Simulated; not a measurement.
# Hg2H2Pd: what a guessed cell relaxes into, part 3 of 4

Where does this trial cell of Hg2H2Pd go when cell and atoms are let free, and does the end survive a random kick?

DFT PBE, scalar-relativistic, plane waves, PAW. Earlier steps stand in the parts before.

## Step 7: Kick test: the unmoved cell on a coarse mesh

input.yaml

```yaml
crystal:
  lattice:
    - [3.022417431, 0.0, 0.0]
    - [-1.0e-10, 5.2349805522, 0.0]
    - [0.0, 0.0, 9.9411451219]
  atoms:
    - { symbol: Hg, position: [0.5, 0.1666666667, 0.8327001627] }
    - { symbol: Hg, position: [1.0, 0.6666666667, 0.8327001627] }
    - { symbol: Hg, position: [1.0, 0.3333333333, 0.1672998373] }
    - { symbol: Hg, position: [0.5, 0.8333333333, 0.1672998373] }
    - { symbol: H, position: [0.5, 0.1666666667, 0.4352027222] }
    - { symbol: H, position: [1.0, 0.6666666667, 0.4352027222] }
    - { symbol: H, position: [1.0, 0.3333333333, 0.5647972778] }
    - { symbol: H, position: [0.5, 0.8333333333, 0.5647972778] }
    - { symbol: Pd, position: [0.5, 0.5, 0.5] }
    - { symbol: Pd, position: [0.0, 0.0, 0.5] }
basis:
  ecutwfc: 420
kpoints:
  mp_grid: { grid: [8, 4, 2] }
hamiltonian:
  xc: pbe
scf:
  occupations: { method: gaussian, width: 0.2 }
  lower_state_search: "off"
output:
  forces: true
  stress: true
  eigenvalues: true
```

Launch:

```sh
> dft run input.yaml --threads 1 --pin off --max-ram 2560MiB --backend cpu --events-out ev --progress --plain --runs-dir out
```

Output, cut to the lines that bear on the results:

```text
Warning: RAYON_NUM_THREADS=1 ignored (pool sized by the plan → 1); use --threads N
[...]
Pseudopotentials: kind: paw
Pseudopotential: Hg, paw, valence charge 20, recommended cutoff 420 eV (normal), Hg.paw
Pseudopotential: H, paw, valence charge 1, recommended cutoff 420 eV (normal), H.paw
Pseudopotential: Pd, paw, valence charge 18, recommended cutoff 420 eV (normal), Pd.paw
Functional definition: PBE
[...]
Crystal: 10 atoms, lattice volume = 157.292 Å³
[...]
  atom   5  H     -0.00000000     0.00333291    -0.00562276
  atom   6  H     -0.00000000     0.00333291    -0.00562276
  atom   7  H      0.00000000    -0.00333291     0.00562276
  atom   8  H      0.00000000    -0.00333291     0.00562276
[...]
--- Stress (GPa, compression-positive) ---
       -0.321964      -0.000000      -0.000000
       -0.000000       0.447573       0.032993
       -0.000000       0.032993      -0.445025
  P = ⅓ Tr σ = -0.1065 GPa (-1.065 kbar)
--- Band table (eV; the first three rows and the last of 30) ---
[...]
```

Wall time 9.2 s (1 thread of Intel Xeon 6975P-C (Granite Rapids), shared host); peak memory 0.61 GiB.

The cell holds 10 atoms, 2 times the relaxed one.

## Step 8: Kicked and relaxed without symmetry

Atoms are moved at random (σ = 0.1 Å a coordinate) and the cell is strained at random (σ = 1.5 % a component).

input.yaml

```yaml
crystal:
  lattice:
    - [2.9601115614, -0.0031274495, 0.0319980655]
    - [-0.0054169016, 5.1591405147, 0.000173694]
    - [0.1052460226, 0.0003298422, 9.8940293055]
  atoms:
    - { symbol: Hg, position: [0.5211704917, 0.1507162821, 0.8305430783] }
    - { symbol: Hg, position: [0.9580158675, 0.6482774612, 0.8324484457] }
    - { symbol: Hg, position: [1.0009170215, 0.3316657973, 0.143064515] }
    - { symbol: Hg, position: [0.5104866395, 0.8249355397, 0.1777973305] }
    - { symbol: H, position: [0.4491407565, 0.1609434302, 0.4317963366] }
    - { symbol: H, position: [0.9979667202, 0.6766250575, 0.4594207627] }
    - { symbol: H, position: [0.9947098242, 0.3645235167, 0.5647813378] }
    - { symbol: H, position: [0.5062722583, 0.8305785215, 0.5530838316] }
    - { symbol: Pd, position: [0.5573156967, 0.5280642217, 0.5108655081] }
    - { symbol: Pd, position: [0.0040047239, -0.016329828, 0.4961988536] }
basis:
  ecutwfc: 420
kpoints:
  mp_grid: { grid: [8, 4, 2] }
hamiltonian:
  xc: pbe
scf:
  occupations: { method: gaussian, width: 0.2 }
  lower_state_search: "off"
output:
  forces: true
  stress: true
  eigenvalues: true
relax:
  adjacent_minimum: "off"
  f_tol: 0.025
  max_steps: 60
  cell: { stress_tol: 0.25 }
```

Launch:

```sh
> dft run input.yaml --threads 1 --pin off --max-ram 2560MiB --backend cpu --events-out ev --progress --plain --runs-dir out
```

Output:

```text
Warning: RAYON_NUM_THREADS=1 ignored (pool sized by the plan → 1); use --threads N
[... 10 set-up lines as earlier in the session ...]
Crystal: 10 atoms, lattice volume = 151.080 Å³
Basis set: ecut = 420 eV, 2933 PW (Γ), exchange–correlation on 40×72×144 points (8 copies of the dense FFT grid, shifted against one another)
Bands: 72, of which v1, the nominal top of the filled ones, is band 60 counted from 1 (59 counted from 0)
Symmetry: 1 space group operations
Space group: P1 (ITA 1), of the structure as read, at distance tolerance 5.3e-5 Å
k-points: 36 of 64 (time reversal used)
[... 10 set-up lines as earlier in the session ...]
SCF iter   1: F=—  HF=-69261.577835 eV  |F-HF|=—  |Δ(HF+E_count)|=         —  Δρ=4.53e-3  dr2=3.42e-2  ethr=1.77e-3  ⟨swp⟩=6.1  Hψ=9743  notcnv=0  defer=6
preconditioner: auto → Kerker (q_TF=auto, 2.626 Å⁻¹)  [metal: Δε(μ)=0.083 eV  Ē_g=10.345 eV  σ=0.200 eV  W_gap=0.22  n_scr=50 (ndim 8)  ℏωp=25.6 eV  f_vac=0.008  D(μ)=2.33/eV (n_scr^D=10)]
SCF iter   2: F=—  HF=-69261.573719 eV  |F-HF|=—  |Δ(HF+E_count)|=   4.12e-3  Δρ=2.27e-3  dr2=1.22e-2  ethr=2.85e-5  ⟨swp⟩=1.0  Hψ=2988  notcnv=0  defer=7
SCF iter   3: F=—  HF=-69261.571771 eV  |F-HF|=—  |Δ(HF+E_count)|=   1.95e-3  Δρ=5.51e-4  dr2=1.65e-3  ethr=1.02e-5  ⟨swp⟩=2.1  Hψ=3149  notcnv=0  defer=7
SCF iter   4: F=—  HF=-69261.571495 eV  |F-HF|=—  |Δ(HF+E_count)|=   2.76e-4  Δρ=2.20e-4  dr2=1.80e-4  ethr=1.37e-6  ⟨swp⟩=2.0  Hψ=3083  notcnv=0  defer=7
SCF iter   5: F=—  HF=-69261.571485 eV  |F-HF|=—  |Δ(HF+E_count)|=   1.03e-5  Δρ=7.84e-5  dr2=2.11e-5  ethr=1.50e-7  ⟨swp⟩=2.1  Hψ=3654  notcnv=0  defer=7
SCF iter   6: F=—  HF=-69261.571472 eV  |F-HF|=—  |Δ(HF+E_count)|=   1.29e-5  Δρ=2.72e-5  dr2=2.35e-6  ethr=1.76e-8  ⟨swp⟩=2.0  Hψ=3086  notcnv=0  defer=7
SCF iter   7: F=—  HF=-69261.571472 eV  |F-HF|=—  |Δ(HF+E_count)|=   2.56e-7  Δρ=1.04e-5  dr2=5.31e-7  ethr=1.96e-9  ⟨swp⟩=2.2  Hψ=3737  notcnv=0  defer=7
SCF iter   8: F=—  HF=-69261.571472 eV  |F-HF|=—  |Δ(HF+E_count)|=   2.33e-9  Δρ=4.26e-6  dr2=1.27e-7  ethr=4.42e-10  ⟨swp⟩=2.4  Hψ=3475  notcnv=0  defer=7
SCF iter   9: F=-69261.571472 eV  HF=-69261.571472 eV  |F-HF|=9.68e-9  |Δ(HF+E_count)|=   1.23e-8  Δρ=1.91e-6  dr2=1.40e-8  ethr=8.33e-11  ⟨swp⟩=9.3  Hψ=9955  notcnv=0
SCF 1 converged in 9 iterations: F = -69261.571472 eV  dr2 = 1.40e-8
relax step   1: F+E_penalty+E_count = -69261.57147191 eV  Δ(F+E_penalty+E_count) = +0.000e0 eV  max|allowed force component| = 2.995e0 eV/Å  Δτ_max = 0.0000 Å  P = +6.588 GPa  Ω = 151.080 Å³  (9 SCF iters, dr2 threshold 1.00e-7 eV, accepted)
[... from here on, the SCF cycles and remarks between the steps are left out ...]
relax step   2: F+E_penalty+E_count = -69262.27688317 eV  Δ(F+E_penalty+E_count) = -7.054e-1 eV  max|allowed force component| = 7.195e-1 eV/Å  Δτ_max = 0.1483 Å  P = +0.538 GPa  Ω = 158.403 Å³  energy of the carried Pulay correction = -4.737e-3 eV  (7 SCF iters, dr2 threshold 1.00e-6 eV, accepted)
relax step   3: F+E_penalty+E_count = -69262.41012069 eV  Δ(F+E_penalty+E_count) = -1.332e-1 eV  max|allowed force component| = 3.804e-1 eV/Å  Δτ_max = 0.2000 Å  P = +0.315 GPa  Ω = 159.818 Å³  energy of the carried Pulay correction = -5.627e-3 eV  (6 SCF iters, dr2 threshold 1.00e-6 eV, accepted)
relax step   4: F+E_penalty+E_count = -69262.47264836 eV  Δ(F+E_penalty+E_count) = -6.253e-2 eV  max|allowed force component| = 2.106e-1 eV/Å  Δτ_max = 0.2000 Å  P = +0.086 GPa  Ω = 161.436 Å³  energy of the carried Pulay correction = -6.635e-3 eV  (6 SCF iters, dr2 threshold 1.00e-6 eV, accepted)
relax step   5: F+E_penalty+E_count = -69262.52472110 eV  Δ(F+E_penalty+E_count) = -5.207e-2 eV  max|allowed force component| = 1.027e-1 eV/Å  Δτ_max = 0.1966 Å  P = -0.103 GPa  Ω = 162.159 Å³  energy of the carried Pulay correction = -7.081e-3 eV  (6 SCF iters, dr2 threshold 1.00e-6 eV, accepted)
relax step   6: F+E_penalty+E_count = -69262.56348038 eV  Δ(F+E_penalty+E_count) = -3.876e-2 eV  max|allowed force component| = 7.033e-2 eV/Å  Δτ_max = 0.1950 Å  P = -0.114 GPa  Ω = 162.455 Å³  energy of the carried Pulay correction = -7.264e-3 eV  (7 SCF iters, dr2 threshold 6.59e-7 eV, accepted)
relax step   7: F+E_penalty+E_count = -69262.59038451 eV  Δ(F+E_penalty+E_count) = -2.690e-2 eV  max|allowed force component| = 6.956e-2 eV/Å  Δτ_max = 0.1987 Å  P = +0.012 GPa  Ω = 162.948 Å³  energy of the carried Pulay correction = -7.566e-3 eV  (7 SCF iters, dr2 threshold 3.79e-7 eV, accepted)
relax step   8: F+E_penalty+E_count = -69262.60862586 eV  Δ(F+E_penalty+E_count) = -1.824e-2 eV  max|allowed force component| = 1.287e-1 eV/Å  Δτ_max = 0.1948 Å  P = +0.139 GPa  Ω = 164.660 Å³  energy of the carried Pulay correction = -8.611e-3 eV  (7 SCF iters, dr2 threshold 3.36e-7 eV, accepted)
relax step   9: F+E_penalty+E_count = -69262.63258019 eV  Δ(F+E_penalty+E_count) = -2.395e-2 eV  max|allowed force component| = 9.612e-2 eV/Å  Δτ_max = 0.1918 Å  P = +0.178 GPa  Ω = 166.025 Å³  energy of the carried Pulay correction = -9.436e-3 eV  (6 SCF iters, dr2 threshold 1.00e-6 eV, accepted)
relax step  10: F+E_penalty+E_count = -69262.63608067 eV  Δ(F+E_penalty+E_count) = -3.500e-3 eV  max|allowed force component| = 1.338e-1 eV/Å  Δτ_max = 0.1946 Å  P = +0.092 GPa  Ω = 168.952 Å³  energy of the carried Pulay correction = -1.118e-2 eV  (7 SCF iters, dr2 threshold 5.77e-7 eV, accepted)
relax step  11: F+E_penalty+E_count = -69262.66571842 eV  Δ(F+E_penalty+E_count) = -2.964e-2 eV  max|allowed force component| = 4.055e-2 eV/Å  Δτ_max = 0.2000 Å  P = +0.076 GPa  Ω = 169.348 Å³  energy of the carried Pulay correction = -1.142e-2 eV  (6 SCF iters, dr2 threshold 1.00e-6 eV, accepted)
relax step  12: F+E_penalty+E_count = -69262.67954024 eV  Δ(F+E_penalty+E_count) = -1.382e-2 eV  max|allowed force component| = 4.392e-2 eV/Å  Δτ_max = 0.1925 Å  P = +0.070 GPa  Ω = 170.092 Å³  energy of the carried Pulay correction = -1.185e-2 eV  (7 SCF iters, dr2 threshold 1.03e-7 eV, accepted)
relax step  13: F+E_penalty+E_count = -69262.69371692 eV  Δ(F+E_penalty+E_count) = -1.418e-2 eV  max|allowed force component| = 5.090e-2 eV/Å  Δτ_max = 0.1962 Å  P = -0.008 GPa  Ω = 170.805 Å³  energy of the carried Pulay correction = -1.227e-2 eV  (7 SCF iters, dr2 threshold 1.21e-7 eV, accepted)
relax step  14: F+E_penalty+E_count = -69262.70401219 eV  Δ(F+E_penalty+E_count) = -1.030e-2 eV  max|allowed force component| = 3.984e-2 eV/Å  Δτ_max = 0.1921 Å  P = -0.048 GPa  Ω = 171.028 Å³  energy of the carried Pulay correction = -1.240e-2 eV  (7 SCF iters, dr2 threshold 1.62e-7 eV, accepted)
relax step  15: F+E_penalty+E_count = -69262.72445448 eV  Δ(F+E_penalty+E_count) = -2.044e-2 eV  max|allowed force component| = 2.767e-2 eV/Å  Δτ_max = 0.2000 Å  P = -0.056 GPa  Ω = 171.580 Å³  energy of the carried Pulay correction = -1.272e-2 eV  (7 SCF iters, dr2 threshold 3.16e-7 eV, accepted)
relax step  16: F+E_penalty+E_count = -69262.73627157 eV  Δ(F+E_penalty+E_count) = -1.182e-2 eV  max|allowed force component| = 2.108e-2 eV/Å  Δτ_max = 0.2000 Å  P = +0.041 GPa  Ω = 171.680 Å³  energy of the carried Pulay correction = -1.278e-2 eV  (7 SCF iters, dr2 threshold 2.29e-7 eV, accepted)
relax step  17: F+E_penalty+E_count = -69262.74083296 eV  Δ(F+E_penalty+E_count) = -4.561e-3 eV  max|allowed force component| = 2.064e-2 eV/Å  Δτ_max = 0.1954 Å  P = -0.099 GPa  Ω = 172.200 Å³  energy of the carried Pulay correction = -1.308e-2 eV  (7 SCF iters, dr2 threshold 1.77e-7 eV, accepted)
relax step  18: F+E_penalty+E_count = -69262.74275650 eV  Δ(F+E_penalty+E_count) = -1.924e-3 eV  max|allowed force component| = 2.681e-2 eV/Å  Δτ_max = 0.0895 Å  P = +0.015 GPa  Ω = 171.774 Å³  energy of the carried Pulay correction = -1.283e-2 eV  (8 SCF iters, accepted)
relax step  19: F+E_penalty+E_count = -69262.74342206 eV  Δ(F+E_penalty+E_count) = -6.656e-4 eV  max|allowed force component| = 1.360e-2 eV/Å  Δτ_max = 0.0411 Å  P = +0.052 GPa  Ω = 171.817 Å³  energy of the carried Pulay correction = -1.286e-2 eV  (7 SCF iters, dr2 threshold 4.49e-8 eV, accepted)
relax step  20: F+E_penalty+E_count = -69262.79707461 eV  Δ(F+E_penalty+E_count) = -5.365e-2 eV  max|allowed force component| = 1.250e-2 eV/Å  Δτ_max = 0.0000 Å  P = +0.568 GPa  Ω = 171.817 Å³  stress off target by 1.42e0 GPa  SCF on the basis re-selected at this cell (its energy is not comparable with the rows above)  (8 SCF iters)
relax step  21: F+E_penalty+E_count = -69262.82532524 eV  Δ(F+E_penalty+E_count) = -2.825e-2 eV  max|allowed force component| = 4.344e-2 eV/Å  Δτ_max = 0.0710 Å  P = +0.101 GPa  Ω = 175.758 Å³  energy of the carried Pulay correction = -2.240e-3 eV  (6 SCF iters, dr2 threshold 1.00e-6 eV, accepted)
relax step  22: F+E_penalty+E_count = -69262.84555363 eV  Δ(F+E_penalty+E_count) = -2.023e-2 eV  max|allowed force component| = 1.900e-2 eV/Å  Δτ_max = 0.0502 Å  P = +0.208 GPa  Ω = 178.728 Å³  energy of the carried Pulay correction = -4.047e-3 eV  (6 SCF iters, dr2 threshold 1.00e-6 eV, accepted)
relax step  23: F+E_penalty+E_count = -69262.84609123 eV  Δ(F+E_penalty+E_count) = -5.376e-4 eV  max|allowed force component| = 1.261e-2 eV/Å  Δτ_max = 0.0300 Å  P = -0.051 GPa  Ω = 180.021 Å³  energy of the carried Pulay correction = -4.912e-3 eV  (6 SCF iters, dr2 threshold 1.97e-7 eV, accepted)
relax step  24: F+E_penalty+E_count = -69262.85212521 eV  Δ(F+E_penalty+E_count) = -6.034e-3 eV  max|allowed force component| = 1.312e-2 eV/Å  Δτ_max = 0.0000 Å  P = -0.049 GPa  Ω = 180.021 Å³  stress off target by 9.25e-2 GPa  SCF on the basis re-selected at this cell (its energy is not comparable with the rows above)  (6 SCF iters)
basis re-selected at this cell: Δ(F+E_penalty+E_count) = -6.034e-3 eV, ΔP = +0.002 GPa vs the last step (what re-selecting the basis moved, of the pressure what is left beyond the Pulay correction that the steps carried, after the strain that the cell walked since its last selection, with what the two solves' SCF thresholds leave and, on support functions, any second-order correction that the steps lacked; it is no measure of the basis error at this ecutwfc). The dense FFT grid was sized anew with the basis: this SCF ran on 20×36×90 points, the steps before it on 20×36×80, so part of this shift can come from that change (see relax.cell in the input reference). This SCF's stress stands 9.25e-2 GPa from its target on what of the cell is left free (relax.cell.stress_tol is 2.50e-1 GPa) and its largest allowed force component is 1.31e-2 eV/Å (relax.f_tol is 2.50e-2 eV/Å): within both
SCF converged after 6 iterations
Free energy (F): -69262.852125 eV
Harris-Foulkes:  -69262.852125 eV  (|F-HF|=4.95e-10)
Internal energy: -69262.827915 eV  (E = F + TS)
E sigma→0 (E₀):  -69262.840020 eV
Entropy (-TS):   -0.024211 eV (-2.421 meV/atom)
Fermi energy:    10.186734 eV
--- Per-component energies (eV) ---
  E_band       = -2526.764847
  E_kinetic    = 3495.747587
  E_local      = -18225.738244  (includes V_loc(G=0)·N_el)
  E_nonlocal   = 729.681354
  E_hartree    = 7712.628183
  E_xc         = -1253.793997
  E_vxc        = -1517.014999  (∫ρ·V_xc dr)
  E_paw        = -47283.312001  (= ΣΔE_a)
  E_vpaw       = -2434.697881  (= ΣTr[D̂ρ^β])
  E_aug_tail   = -0.000251  (compensation charges beyond the density's cutoff)
  E_ewald      = -14438.040547
  E_smearing   = -0.024211  (= −TS)
  E_closure    = -0.000000  (closes the sum)
  Σ components = -69262.852125   (vs F -69262.852125, Δ=0.00e0)
--- Forces (eV/Å), atoms counted from 1 ---
  atom   1  Hg     0.00012027     0.00174265    -0.00085948
  atom   2  Hg     0.00428335    -0.00150882    -0.00238829
  atom   3  Hg    -0.00283924    -0.00154559    -0.00065252
  atom   4  Hg    -0.00255409     0.00156939     0.00360529
  atom   5  H      0.00049707    -0.00197496     0.01312489
  atom   6  H      0.00070386     0.00414660     0.01025507
  atom   7  H     -0.00074668     0.00115047    -0.00660843
  atom   8  H     -0.00054800    -0.00340620    -0.00631312
  atom   9  Pd     0.00022879    -0.00020154    -0.00090312
  atom  10  Pd     0.00085600     0.00002721    -0.00925921
  max |Σ_I F_I| component: 1.34e-6 eV/Å
--- Stress (GPa, compression-positive) ---
       -0.083150      -0.005947       0.024730
       -0.005947      -0.082041       0.001779
        0.024730       0.001779       0.019025
  P = ⅓ Tr σ = -0.0487 GPa (-0.487 kbar)
--- Band table (eV; the first three rows and the last of 36) ---
  k-point 0: bands = ["-104.4605", "-104.4598", "-104.2845", "-104.2838", "-74.4829", "-74.4656", "-52.9152", "-52.9069", "-52.8984", "-52.8983", "-52.8791", "-52.8773", "-52.7342", "-52.7334", "-52.7202", "-52.7195", "-52.7133", "-52.7127", "-40.3861", "-40.2661", "-40.2207", "-40.2069", "-40.0798", "-40.0569", "0.8709", "2.3054", "2.4783", "2.6158", "2.6209", "2.7418", "2.9140", "2.9416", "3.0689", "3.3728", "3.6058", "3.8125", "3.8476", "4.0156", "4.0742", "4.1287", "4.2131", "4.2171", "4.3602", "4.3655", "4.3863", "4.4044", "4.4186", "4.4502", "5.8891", "5.9793", "6.0914", "6.6136", "6.7645", "6.7897", "7.7707", "7.8163", "8.1333", "8.2335", "8.2748", "8.8810", "9.5155", "10.7929", "12.5060", "12.9148", "13.0419", "13.8836", "14.1193", "15.2006", "15.9075", "15.9775", "17.0375", "18.8418"]
[... 3 lines left out ...]
--- Relaxed structure (22 steps of the walk, 22 accepted, 2 SCFs on fresh bases) ---
  F+E_penalty+E_count = -69262.85212521 eV   max|allowed force component| = 1.312e-2 eV/Å   (the final SCF, on the basis selected at the relaxed cell)
  cell:  # Å, volume = 180.0214 Å³
    - [2.9501935746675665, -5.566715543643577e-5, 0.18540688273888467]
    - [-0.00104220307829421, 5.022396775936432, 0.07989329099608027]
    - [0.5930056452015033, 0.15372880610200876, 12.18933579824475]
  atoms:
    - { symbol: Hg, position: [0.4037340790281393, 0.005072052000050828, 0.9231571777634086] }
    - { symbol: Hg, position: [0.4556851956621803, 0.516479492283587, 0.7636929702599685] }
    - { symbol: Hg, position: [1.3421087936881944, 0.49418871382709884, 0.07711346404440025] }
    - { symbol: Hg, position: [0.24350240808688361, 0.9828164461848028, 0.23631959762179913] }
    - { symbol: H, position: [0.6214919468798893, 0.17773244205954591, 0.43702113263748615] }
    - { symbol: H, position: [1.1187321623630468, 0.66147387514842, 0.44160100594425383] }
    - { symbol: H, position: [1.0634912055243722, 0.32277524682745823, 0.5627886311744522] }
    - { symbol: H, position: [0.5662401013170257, 0.8389909182865182, 0.5583004603279862] }
    - { symbol: Pd, position: [0.5888447379513632, 0.4998162244389837, 0.5075686111775009] }
    - { symbol: Pd, position: [0.0961693694989045, 0.0006545888435351283, 0.4924369489487436] }
```

Wall time 8.4 min (1 thread of Intel Xeon 6975P-C (Granite Rapids), shared host); peak memory 0.68 GiB.

Step by step:

```
step  energy from step 1 (eV/cell)  largest force component (eV/Å)  pressure (GPa)  volume (Å³)
   1                        0.0000                          2.9952            6.59       151.08
   2                       -0.7054                          0.7195            0.54       158.40
   3                       -0.8386                          0.3804            0.31       159.82
   4                       -0.9012                          0.2106            0.09       161.44
   5                       -0.9532                          0.1027           -0.10       162.16
   6                       -0.9920                          0.0703           -0.11       162.45
   7                       -1.0189                          0.0696            0.01       162.95
   8                       -1.0372                          0.1287            0.14       164.66
   9                       -1.0611                          0.0961            0.18       166.02
  10                       -1.0646                          0.1338            0.09       168.95
  11                       -1.0942                          0.0405            0.08       169.35
  12                       -1.1081                          0.0439            0.07       170.09
  13                       -1.1222                          0.0509           -0.01       170.81
  14                       -1.1325                          0.0398           -0.05       171.03
  15                       -1.1530                          0.0277           -0.06       171.58
  16                       -1.1648                          0.0211            0.04       171.68
  17                       -1.1694                          0.0206           -0.10       172.20
  18                       -1.1713                          0.0268            0.01       171.77
  19                       -1.1720                          0.0136            0.05       171.82
  20                       -1.2256                          0.0125            0.57       171.82
  21                       -1.2539                          0.0434            0.10       175.76
  22                       -1.2741                          0.0190            0.21       178.73
  23                       -1.2746                          0.0126           -0.05       180.02
  24                       -1.2807                          0.0131           -0.05       180.02
```

Step 1 is the start. Steps 20, 24 each repeat the geometry before them on a plane-wave basis chosen anew, so the energy can jump there without any move.

|  | before | after | change |
| --- | --- | --- | --- |
| a (Å) | 2.960 | 2.956 | -0.1 % |
| b (Å) | 5.159 | 5.023 | -2.6 % |
| c (Å) | 9.895 | 12.205 | +23.3 % |
| α (°) | 90.00 | 88.37 | -1.8 % |
| β (°) | 88.77 | 83.62 | -5.8 % |
| γ (°) | 90.12 | 89.96 | -0.2 % |
| volume (Å³/atom) | 15.11 | 18.00 | +19.2 % |
| shortest distance (Å) | 1.586 | 1.828 | +15.2 % |
| space group (0.01 Å) | P1 | P1 | same |

Against the unmoved cell on the same mesh the energy changed by -47.0 meV/atom and the volume by +14.5 %. At a tolerance of 0.1 Å, which suits this loose relaxation, its space group is P1. The end is relaxed again on a finer mesh, to see whether the gain is real. In a metal a coarse mesh leaves noise of tens of meV/atom between unlike cells.

[end of part 3 of 4]
